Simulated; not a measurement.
# Molecular dynamics of Cs₂OsBrClF₄

Input file:

```yaml
accuracy: low
crystal:
  lattice:
    - [7.424464, 0.0, 0.0]
    - [0.0, 7.424464, 0.0]
    - [0.0, 0.0, 8.900922]
  atoms:
    - { symbol: Cs, position: [0.02008334, 0.54588229, 0.23730207] }
    - { symbol: Cs, position: [0.53840022, -0.01678342, 0.23598657] }
    - { symbol: Os, position: [-0.02947862, 0.01118038, 0.99550022] }
    - { symbol: Br, position: [0.06780363, 0.08053128, 0.25818872] }
    - { symbol: Cl, position: [-0.05033155, -0.01755772, 0.72847648] }
    - { symbol: F, position: [0.49410593, 0.20508369, 0.53492602] }
    - { symbol: F, position: [0.0842656, 0.2381908, 0.95010182] }
    - { symbol: F, position: [0.24812315, 0.50505119, 0.51249649] }
    - { symbol: F, position: [0.77222764, 0.45382957, 0.48721566] }
    - { symbol: Cs, position: [0.44988941, -0.04834818, 0.80446615] }
    - { symbol: Cs, position: [-0.00351533, 0.53564682, 0.74949523] }
    - { symbol: Os, position: [0.50502824, 0.47845422, 0.49789665] }
    - { symbol: Br, position: [0.53737694, 0.46030402, 0.77190493] }
    - { symbol: Cl, position: [0.50692372, 0.46627594, 0.2243956] }
    - { symbol: F, position: [0.82274068, 0.79173149, 1.04682554] }
    - { symbol: F, position: [0.52170358, 0.73689492, 0.47660787] }
    - { symbol: F, position: [0.74176352, 0.16794285, 1.02578781] }
    - { symbol: F, position: [0.16453342, 0.81429596, 0.98353724] }
basis:
  ecutwfc: 420.0
kpoints:
  mp_grid: { grid: [2, 2, 1] }
hamiltonian:
  xc: pbe
scf:
  occupations: { method: fermi_dirac, width: 0.05 }
  lower_state_search: "off"
  convergence: { dr2_threshold: 0.01 }
md:
  timestep: 2
  n_steps: 200
  ensemble: nvt_langevin
  temperature: 650.0
  initial_velocities: maxwell_boltzmann
  seed: 372739
  friction: 0.05
```

Run as:

```bash
$ dft run input.yaml --threads 2 --pin off --max-ram 5120MiB --backend cpu --events-out ev --progress --plain --runs-dir out
```

It goes on from the last frame of an earlier run, with new velocities.

Output, in part (step lines):

```
md step     0: t =     0.00 fs  T =   613.9 K  F+E_penalty+E_count = -59653.71631431 eV  E_kin = 1.428323 eV  (7 SCF iters)
md step     1: t =     2.00 fs  T =   721.8 K  F+E_penalty+E_count = -59653.70695889 eV  E_kin = 1.679342 eV  (5 SCF iters)
md step     2: t =     4.00 fs  T =   650.9 K  F+E_penalty+E_count = -59653.70859881 eV  E_kin = 1.514543 eV  (6 SCF iters)
md step     3: t =     6.00 fs  T =   627.3 K  F+E_penalty+E_count = -59653.70066337 eV  E_kin = 1.459512 eV  (6 SCF iters)
md step     4: t =     8.00 fs  T =   626.6 K  F+E_penalty+E_count = -59653.69461109 eV  E_kin = 1.457830 eV  (7 SCF iters)
md step     5: t =    10.00 fs  T =   690.3 K  F+E_penalty+E_count = -59653.67064321 eV  E_kin = 1.606039 eV  (3 SCF iters)
md step     6: t =    12.00 fs  T =   688.0 K  F+E_penalty+E_count = -59653.62101494 eV  E_kin = 1.600756 eV  (4 SCF iters)
md step     7: t =    14.00 fs  T =   690.3 K  F+E_penalty+E_count = -59653.55877328 eV  E_kin = 1.606193 eV  (7 SCF iters)
[... lines left out ...]
md step   199: t =   398.00 fs  T =   551.5 K  F+E_penalty+E_count = -59654.09765238 eV  E_kin = 1.283262 eV  (3 SCF iters)
md step   200: t =   400.00 fs  T =   568.2 K  F+E_penalty+E_count = -59654.06971870 eV  E_kin = 1.322090 eV  (5 SCF iters)
```

The steps, from the saved trajectory:

| time (fs) | T (K) | potential energy less start (eV) |
| --- | --- | --- |
| 0.0 | 614 | 0.000 |
| 12.0 | 688 | 0.095 |
| 24.0 | 462 | 0.446 |
| 36.0 | 741 | 0.195 |
| 48.0 | 780 | 0.183 |
| 60.0 | 1003 | -0.050 |
| 72.0 | 561 | 0.167 |
| 84.0 | 515 | 0.245 |
| 96.0 | 568 | 0.284 |
| 108.0 | 570 | 0.052 |
| 120.0 | 847 | -0.110 |
| 132.0 | 934 | -0.118 |
| 144.0 | 717 | -0.264 |
| 156.0 | 565 | -0.194 |
| 168.0 | 398 | -0.286 |
| 180.0 | 577 | -0.412 |
| 192.0 | 535 | -0.217 |
| 204.0 | 596 | -0.315 |
| 216.0 | 475 | -0.021 |
| 228.0 | 521 | -0.067 |
| 240.0 | 597 | -0.425 |
| 252.0 | 748 | -0.503 |
| 264.0 | 887 | -0.255 |
| 276.0 | 737 | -0.104 |
| 288.0 | 624 | -0.099 |
| 300.0 | 637 | 0.098 |
| 312.0 | 674 | 0.004 |
| 324.0 | 689 | -0.066 |
| 336.0 | 643 | -0.236 |
| 348.0 | 512 | -0.029 |
| 360.0 | 523 | -0.112 |
| 372.0 | 659 | -0.223 |
| 384.0 | 662 | -0.368 |
| 396.0 | 489 | -0.383 |

The run went to its last step. A run of 0.4 ps of so small a system gives no equilibrium averages. The SCF threshold is loose, so the forces are noisy. Limits of this set-up: coarse k mesh, low accuracy level.

Mean squared displacements from the first frame to the last, about the centre of mass: Cs 0.12 Å², Os 0.02 Å², Br 0.29 Å², Cl 0.05 Å², F 0.31 Å².

Last frame:

```xyz
18
Lattice="7.4245 0.0000 0.0000 0.0000 7.4245 0.0000 0.0000 0.0000 8.9009" Properties=species:S:1:pos:R:3
Cs 0.113 3.507 1.816
Cs 4.038 -0.083 2.025
Os -0.105 0.016 8.817
Br 0.181 0.053 2.387
Cl -0.499 -0.183 6.492
F 3.581 1.569 4.371
F 1.410 1.261 8.674
F 1.755 3.479 4.476
F 5.616 3.946 4.207
Cs 3.517 -0.187 7.161
Cs 0.089 3.689 6.765
Os 3.697 3.612 4.407
Br 3.702 3.696 7.012
Cl 3.548 3.584 2.041
F 5.872 6.154 9.166
F 3.668 5.492 4.482
F 6.077 1.528 8.875
F 0.982 5.783 8.525
```

Time of the run: 11 min on 2 threads of Arm Neoverse V2, on a shared host, peak memory 1 GiB.
